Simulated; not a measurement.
# NaScSe2: single points about a listed cell

Nothing is relaxed unless a step says so.

Computed with an electronic-structure code (DFT PBEsol, scalar-relativistic, plane waves, PAW, unless a step's input says otherwise).

2 further runs of the same task are left out: 1 that didn't finish, 1 set aside as unsound or not needed.

**1. The system as given**

Symmetry: R-3m, No. 166, trigonal system. Conventional cell: a = 3.919 Å, b = 3.919 Å, c = 20.708 Å, α = 90.00°, β = 90.00°, γ = 120.00°. Na (site symmetry -3m) is surrounded by 6 Se at 2.98 Å. Around Sc (site symmetry -3m) lie 6 Se at 2.72 Å. Se (site symmetry 3m) has 3 Sc at 2.72 Å and 3 Na at 2.98 Å as nearest neighbours.

As a file:

```cif
data_structure
_symmetry_space_group_name_H-M 'R-3m:H'
_symmetry_Int_Tables_number 166
_cell_length_a 3.9191
_cell_length_b 3.9191
_cell_length_c 20.7080
_cell_angle_alpha 90.000
_cell_angle_beta 90.000
_cell_angle_gamma 120.000
_cell_volume 275.45
loop_
_atom_site_label
_atom_site_type_symbol
_atom_site_symmetry_multiplicity
_atom_site_Wyckoff_symbol
_atom_site_fract_x
_atom_site_fract_y
_atom_site_fract_z
_atom_site_occupancy
Na1 Na 3 a 0.00000 0.00000 0.00000 1
Sc1 Sc 3 b 0.33333 0.66667 0.16667 1
Se1 Se 6 c 0.00000 0.00000 0.23958 1
```

The structure comes from the Crystallography Open Database.

**2. A change within a subgroup**

The change: strain xx, yy, zz, yz, xz, xy = -0.9, +1.2, +3.1, -0.1, -0.1, -1.8 %; atoms moved by 0.15 Å root mean square, at most 0.21 Å.

File input.yaml:

```yaml
crystal:
  lattice:
    - [1.9149006712, 1.1055330299, 7.1128068294]
    - [-1.9701814722, 1.1749794807, 7.1171178393]
    - [0.03250199, -2.2937656371, 7.11713452]
  atoms:
    - { symbol: Na, position: [0.0, 0.0, 0.0] }
    - { symbol: Sc, position: [0.5, 0.5, 0.5] }
    - { symbol: Se, position: [0.2379007155, 0.2251954581, 0.2251954581] }
    - { symbol: Se, position: [0.7620992845, 0.7748045419, 0.7748045419] }
basis:
  ecutwfc: 420
kpoints:
  mp_grid: { grid: [9, 9, 9] }
hamiltonian:
  xc: pbesol
scf:
  occupations: { method: gaussian, width: 0.02 }
output:
  forces: true
  stress: true
  eigenvalues: true
  write_density: true
  write_potential: true
  elf: true
  volumetric_format: npy
```

Command:

```sh
> dft run input.yaml --threads 1 --pin off --max-ram 1331MiB --backend cpu --events-out ev --progress --plain --runs-dir out
```

What it wrote:

```text
Warning: 2 symmetry operations that the atoms keep within the bar at which the run's group was sought (crystal.symmetry.tolerance 1.0e-5, or twice it) were not taken beside the 2 unitary ones that the detection took (of a slab, those that keep its plane). If the more symmetric cell is meant, write the vectors of crystal.lattice to more decimals, or, with the positions in fractional coordinates, give it by lengths and angles (which lays the cell in the standard orientation, to which the deck's other Cartesian keys then refer), with the lengths that are meant to be equal typed equal, the angles likewise, and each angle that the symmetry fixes typed at its exact value (of a frozen-density pass: in the run whose state it reads). The detection then takes those 2 too, where the atoms keep them as a group. The lattice (crystal.lattice as typed, or as saved on a frozen-density pass laid at its state's geometry) misses each of them by more than the tolerance, the farthest off changing a squared length by the fraction 1.7e-5. The run does not impose them: its cell is that one, or, where this deck is also told that its lattice was moved onto its group, that cell laid onto the operations that were taken. If the cell is strained on purpose, what lies past the tolerance is rightly left out.
Warning: RAYON_NUM_THREADS=1 ignored (pool sized by the plan → 1); use --threads N
basis.fft_grid_basis auto: the FFT boxes are laid along the combinations [[1, -1, 0], [1, 0, 0], [-1, 0, 1]] of the cell's own vectors, 3.886, 7.449 and 3.886 Å long. The dense box has 27×50×27 points. Along the cell's own vectors, as sized, it would have 50×50×50, 3.43 times as many. basis.fft_grid_basis: typed keeps the cell's own vectors: state it where this run's energies or levels are differenced outside the engine with another run's, or held beside a run that keeps those vectors. Those combinations have planes normal to reciprocal vector 3, as the cell's own vectors have. Each planar average written beside output.write_density, output.write_potential has a row for each plane of the box: 27. The volumetric files lie along those combinations, not along the cell's own vectors: a cube or XSF file states them, and fields.json those of NumPy files.
Engine: dft, x86_64-unknown-linux-gnu
Pseudopotentials: kind: paw
Pseudopotential: Na, paw, valence charge 9, recommended cutoff 420 eV (normal), Na.paw
Pseudopotential: Sc, paw, valence charge 11, recommended cutoff 420 eV (normal), Sc.paw
Pseudopotential: Se, paw, valence charge 16, recommended cutoff 420 eV (normal), Se.paw
Functional definition: PBEsol
  exchange = pbesol_x
  correlation = pbesol_c
Crystal: 4 atoms, lattice volume = 94.904 Å³
Basis set: ecut = 420 eV, 1873 PW (Γ), FFT grids on a1−a2, a1, −a1+a3, exchange–correlation on 54×100×54 points (8 copies of the dense FFT grid, shifted against one another)
Bands: 32, of which v1, the nominal top of the filled ones, is band 26 counted from 1 (25 counted from 0)
Symmetry: 2 space group operations
Space group: P-1 (ITA 2), of the structure as read, at distance tolerance 4.6e-5 Å
k-points: 365 of 729
Non-local potential: Na, projectors of the file, l = 0: 3, l = 1: 2, l = 2: 1
Non-local potential: Sc, projectors of the file, l = 0: 3, l = 1: 2, l = 2: 3, l = 3: 1
Non-local potential: Se, projectors of the file, l = 0: 2, l = 1: 2, l = 2: 3, l = 3: 1
PAW form: soft (Blöchl's): semilocal exchange-correlation on the pseudo side does not see the compensation charge
PAW frozen core: Na, regenerated for the run's functional, and the local potential with it (the file was generated under x = pbe(κ = 0.804, μ = 0.2195149727645171), c = pbe(β = 0.06672455060314922))
PAW frozen core: Sc, regenerated for the run's functional, and the local potential with it (the file was generated under x = pbe(κ = 0.804, μ = 0.2195149727645171), c = pbe(β = 0.06672455060314922))
PAW frozen core: Se, regenerated for the run's functional, and the local potential with it (the file was generated under x = pbe(κ = 0.804, μ = 0.2195149727645171), c = pbe(β = 0.06672455060314922))
PAW one-centre angular grid: Na, 110 points (default); XC on 64 Gauss nodes
PAW one-centre angular grid: Sc, 590 points (default); XC on 64 Gauss nodes
PAW one-centre angular grid: Se, 590 points (default); XC on 64 Gauss nodes
Initial density: superposition of atomic densities (neutral atoms: chi_scale 0, normalization atom), corrected by the library's trained network
Initial wavefunctions: pseudopotential atomic-orbital guess
Functional: x = pbesol(κ = 0.804, μ = 0.12345679012345678), c = pbesol(β = 0.046)
SCF iter   1: F=—  HF=-14441.732022 eV  |F-HF|=—  |Δ(HF+E_count)|=         —  Δρ=2.53e-3  dr2=6.86e-3  ethr=1.77e-3  ⟨swp⟩=6.1  Hψ=41772  notcnv=0  defer=3
preconditioner: auto → Resta (q_TF=auto, 2.468 Å⁻¹)  ε∞=4.6  [insulator: Δε(μ)=1.368 eV  Ē_g=8.022 eV  σ=0.020 eV  W_gap=1.00  n_scr=28 (ndim 8)  ℏωp=15.2 eV  f_vac=0.103  D(μ)=0.00/eV (n_scr^D=0)  ε∞_Penn≈4.6]
SCF iter   2: F=—  HF=-14441.730341 eV  |F-HF|=—  |Δ(HF+E_count)|=   1.68e-3  Δρ=1.26e-3  dr2=1.60e-3  ethr=1.32e-5  ⟨swp⟩=2.0  Hψ=23367  notcnv=0  defer=513
SCF iter   3: F=—  HF=-14441.730227 eV  |F-HF|=—  |Δ(HF+E_count)|=   1.14e-4  Δρ=4.02e-4  dr2=1.78e-4  ethr=3.08e-6  ⟨swp⟩=2.0  Hψ=21953  notcnv=0  defer=513
SCF iter   4: F=—  HF=-14441.730263 eV  |F-HF|=—  |Δ(HF+E_count)|=   3.57e-5  Δρ=1.20e-4  dr2=1.90e-5  ethr=3.42e-7  ⟨swp⟩=2.0  Hψ=14079  notcnv=0  defer=513
SCF iter   5: F=—  HF=-14441.730245 eV  |F-HF|=—  |Δ(HF+E_count)|=   1.85e-5  Δρ=4.52e-5  dr2=2.26e-6  ethr=3.65e-8  ⟨swp⟩=2.0  Hψ=13365  notcnv=0  defer=513
SCF iter   6: F=—  HF=-14441.730246 eV  |F-HF|=—  |Δ(HF+E_count)|=   1.39e-6  Δρ=1.29e-5  dr2=1.66e-7  ethr=4.34e-9  ⟨swp⟩=2.0  Hψ=13963  notcnv=0  defer=513
SCF iter   7: F=-14441.730246 eV  HF=-14441.730246 eV  |F-HF|=2.10e-9  |Δ(HF+E_count)|=   2.10e-7  Δρ=2.85e-6  dr2=9.20e-9  ethr=1.92e-10  ⟨swp⟩=10.7  Hψ=68682  notcnv=0
SCF 1 converged in 7 iterations: F = -14441.730246 eV  dr2 = 9.20e-9
SCF converged after 7 iterations
Free energy (F): -14441.730246 eV
Harris-Foulkes:  -14441.730246 eV  (|F-HF|=2.10e-9)
Internal energy: -14441.730246 eV  (E = F + TS)
E sigma→0 (E₀):  -14441.730246 eV
Fermi energy:    7.699699 eV
--- Per-component energies (eV) ---
  E_band       = -1154.500256
  E_kinetic    = 624.590489
  E_local      = -7580.804955  (includes V_loc(G=0)·N_el)
  E_nonlocal   = -989.692989
  E_hartree    = 3443.105445
  E_xc         = -352.073768
  E_vxc        = -379.230508  (∫ρ·V_xc dr)
  E_paw        = -4919.076769  (= ΣΔE_a)
  E_vpaw       = 284.424207  (= ΣTr[D̂ρ^β])
  E_aug_tail   = -0.001194  (compensation charges beyond the density's cutoff)
  E_ewald      = -4669.977124
  E_core_change = 2.200620  (= ΣΔE_core)
  E_smearing   = -0.000000  (= −TS)
  E_closure    = -0.000000  (closes the sum)
  Σ components = -14441.730246   (vs F -14441.730246, Δ=0.00e0)
--- Forces (eV/Å), atoms counted from 1 ---
  atom   1  Na     0.00000000     0.00000000     0.00000000
  atom   2  Sc     0.00000000     0.00000000     0.00000000
  atom   3  Se    -0.01221721    -0.00697903     1.44960318
  atom   4  Se     0.01221721     0.00697903    -1.44960318
  max |Σ_I F_I| component: 0.00e0 eV/Å
--- Stress (GPa, compression-positive) ---
        2.396963       1.044581       0.010771
        1.044581       1.190639       0.006592
        0.010771       0.006592       1.736563
  P = ⅓ Tr σ = 1.7747 GPa (17.747 kbar)
--- Band table (eV; the first three rows and the last of 365) ---
  k-point 0: bands = ["-44.5974", "-42.1031", "-39.5940", "-39.5938", "-39.5913", "-39.5911", "-39.5887", "-39.5883", "-39.5826", "-39.5822", "-39.5815", "-39.5810", "-20.8624", "-20.8113", "-20.8092", "-16.6790", "-16.6780", "-16.6583", "-5.9831", "-4.8002", "2.8165", "4.5974", "4.7608", "6.2984", "6.7688", "7.0062", "8.7656", "8.9208", "9.1298", "9.8621", "11.5460", "11.5830"]
  k-point 1: bands = ["-44.5973", "-42.1028", "-39.5940", "-39.5937", "-39.5912", "-39.5911", "-39.5888", "-39.5883", "-39.5825", "-39.5822", "-39.5815", "-39.5810", "-20.8605", "-20.8201", "-20.8114", "-16.6805", "-16.6789", "-16.6579", "-5.8910", "-4.7977", "2.9494", "4.3332", "4.7659", "6.0487", "6.5054", "6.7137", "8.8856", "9.1240", "9.2533", "10.3045", "10.7920", "11.4296"]
  k-point 2: bands = ["-44.5971", "-42.1020", "-39.5940", "-39.5933", "-39.5911", "-39.5909", "-39.5888", "-39.5881", "-39.5824", "-39.5821", "-39.5814", "-39.5810", "-20.8556", "-20.8434", "-20.8156", "-16.6853", "-16.6800", "-16.6570", "-5.6420", "-4.7949", "3.2956", "3.8506", "4.8470", "4.8773", "6.2029", "6.5731", "8.8169", "9.4699", "9.5507", "10.2180", "11.2608", "11.3452"]
  k-point 364: bands = ["-44.5967", "-42.0998", "-39.5944", "-39.5934", "-39.5912", "-39.5897", "-39.5883", "-39.5878", "-39.5821", "-39.5817", "-39.5813", "-39.5808", "-20.8935", "-20.8412", "-20.8303", "-16.6968", "-16.6827", "-16.6548", "-4.9893", "-4.8121", "2.7888", "3.6250", "4.7361", "4.8950", "5.2748", "5.5454", "8.6429", "9.7472", "9.7683", "10.8718", "11.4361", "12.0630"]
```

It took 1.8 min on 1 thread of an x86-64 CPU, shared host; peak memory 0.95 GiB.

Axes a, b and c in the maps are those of this run's conventional cell (a, b, c = 6.660, 4.005, 7.449 Å).

Density in a lattice plane of the grid's cell (edges 6.66 and 7.45 Å, at 0.000 of the third edge), which holds Na and Sc and Se.

Values in e/Å³, 12 rows by 10 columns:
```
 2.05  0.10  0.07  0.09  0.06  0.03  0.01  0.01  0.03  0.54
 0.04  0.12  0.38  0.49  0.21  0.05  0.02  0.03  0.03  0.04
 0.07  0.46  5.79  4.03  0.41  0.08  0.04  0.05  0.04  0.03
 0.14  1.14 29.03  4.33  0.38  0.13  0.11  0.08  0.05  0.04
 0.16  0.64  1.42  0.58  0.46  2.93  1.38  0.10  0.06  0.06
 0.14  0.19  0.21  0.16  2.47  7.36  2.47  0.16  0.21  0.19
 0.16  0.06  0.06  0.10  1.38  2.93  0.46  0.58  1.42  0.64
 0.14  0.04  0.05  0.08  0.11  0.13  0.38  4.33 29.03  1.14
 0.07  0.03  0.04  0.05  0.04  0.08  0.41  4.03  5.79  0.46
 0.04  0.04  0.03  0.03  0.02  0.05  0.21  0.49  0.38  0.12
 2.05  0.54  0.03  0.01  0.01  0.03  0.06  0.09  0.07  0.10
20.70  1.60  0.02  0.02  0.02  0.02  0.02  0.02  0.02  1.60
```
Columns run along the first of these edges and rows up along the second, over one cell in 10 and 12 even steps from the bottom left corner. Atoms in the plane (fractional): Na at (0.00, 0.00), Sc at (0.50, 0.50), Se at (0.23, 0.69), Se at (0.77, 0.31).

ELF in the same plane.

Ten even steps from '0' (0.00) to '9' (0.82):
```
6740035553100000000376
5201589987420000000146
0027999998631000000000
0489999999741000000000
3799866999731001110000
5898413899610001110001
6897436997211000000002
5899889962477620000002
3689998527867840012211
2356763139404931367653
3112210048768725899986
5200000026774269988998
6200000000112799634798
5100011100016998314898
3000011100137999668997
0000000000147999999984
0000000000136899999720
5641000000024789985102
6673000000001355530047
1572001110000011100275
```
Columns run along the first of these edges and rows up along the second, over one cell in 22 and 20 even steps from the bottom left corner. Atoms in the plane (fractional): Na at (0.00, 0.00), Sc at (0.50, 0.50), Se at (0.23, 0.69), Se at (0.77, 0.31).

Both are smooth fields of the valence electrons: close to the nuclei they are not physical.

Outside the cores ELF peaks at 0.82 in the shell around Se, 0.9 Å from Se.

**3. A change within the space group**

Against the listed cell: strain xx, yy, zz, yz, xz, xy = +2.1, +2.1, +3.6, +0.0, +0.0, +0.0 %; atoms moved by 0.06 Å root mean square, at most 0.08 Å.

File input.yaml:

```yaml
crystal:
  lattice:
    - [2.0003086047, 1.1548787114, 7.149785586]
    - [-2.0003086047, 1.1548787114, 7.149785586]
    - [0.0, -2.3097574227, 7.149785586]
  atoms:
    - { symbol: Na, position: [0.0, 0.0, 0.0] }
    - { symbol: Sc, position: [0.5, 0.5, 0.5] }
    - { symbol: Se, position: [0.2436775842, 0.2436775842, 0.2436775842] }
    - { symbol: Se, position: [0.7563224158, 0.7563224158, 0.7563224158] }
basis:
  ecutwfc: 420
kpoints:
  mp_grid: { grid: [9, 9, 9] }
hamiltonian:
  xc: pbesol
scf:
  occupations: { method: gaussian, width: 0.02 }
output:
  forces: true
  stress: true
  eigenvalues: true
  populations: true
```

Command:

```sh
> dft run input.yaml --threads 1 --pin off --max-ram 1331MiB --backend cpu --events-out ev --progress --plain --runs-dir out
```

What it wrote (excerpt; [...] marks lines left out):

```text
Warning: RAYON_NUM_THREADS=1 ignored (pool sized by the plan → 1); use --threads N
[...]
[... 5 set-up lines as earlier in the session ...]
[...]
Crystal: 4 atoms, lattice volume = 99.101 Å³
Basis set: ecut = 420 eV, 1961 PW (Γ), FFT grids on a1−a3, a2−a3, a3, exchange–correlation on 54×54×108 points (8 copies of the dense FFT grid, shifted against one another)
Bands: 32, of which v1, the nominal top of the filled ones, is band 26 counted from 1 (25 counted from 0)
Symmetry: 12 space group operations
Space group: R-3m (ITA 166), of the structure as read, at distance tolerance 4.6e-5 Å
k-points: 85 of 729
[...]
SCF iter   7: F=-14441.736396 eV  HF=-14441.736396 eV  |F-HF|=1.30e-8  |Δ(HF+E_count)|=   2.47e-7  Δρ=3.63e-6  dr2=1.27e-8  ethr=1.92e-10  ⟨swp⟩=7.2  Hψ=11376  notcnv=0
[...]
SCF converged after 7 iterations
Free energy (F): -14441.736396 eV
[...]
E sigma→0 (E₀):  -14441.736396 eV
Fermi energy:    6.828769 eV
[...]
--- Forces (eV/Å), atoms counted from 1 ---
  atom   1  Na    -0.00000000     0.00000000     0.00000000
  atom   2  Sc    -0.00000000     0.00000000     0.00000000
  atom   3  Se     0.00000000    -0.00000000    -1.09958016
  atom   4  Se    -0.00000000     0.00000000     1.09958016
[...]
--- Stress (GPa, compression-positive) ---
       -5.382965       0.000000      -0.000000
        0.000000      -5.382965      -0.000000
       -0.000000      -0.000000      -7.080084
  P = ⅓ Tr σ = -5.9487 GPa (-59.487 kbar)
--- Band table (eV; the first three rows and the last of 85) ---
[...]
--- Löwdin populations: 4 sites ---
  site symbol       q [e]
     0     Na      8.3433
     1     Sc     10.0844
     2     Se     16.7212
     3     Se     16.7212
  spilling = 0.002500 (of n_electrons = 52.000000)
```

Run time: 26 s. Hardware: 1 thread of an x86-64 CPU, shared host; peak memory 0.51 GiB.

Site by site:

| atom | Löwdin electrons |
| --- | --- |
| Na1 | 8.34 |
| Sc2 | 10.08 |
| Se3 | 16.72 |
| Se4 | 16.72 |

**4. Results**

| step | case | energy (meV/atom) | pressure (GPa) | largest force (eV/Å) | gap on the mesh (eV) |
| --- | --- | --- | --- | --- | --- |
| 2 | a change within a subgroup | +0.0 | 1.8 | 1.45 | 1.39 |
| 3 | a change within the space group | -1.5 | -5.9 | 1.10 | 1.10 |

Energies are counted from step 2, with the smearing taken to zero. 

Among the distorted cells of the listed formula and level the largest force, 1.45 eV/Å, comes in step 2, shared by 2 atoms. Among the distorted cells of the listed formula and level the gap runs from 1.10 eV to 1.39 eV.

These are semilocal Kohn-Sham gaps, which aren't the measured quantity. Such gaps usually fall short of the measured ones.
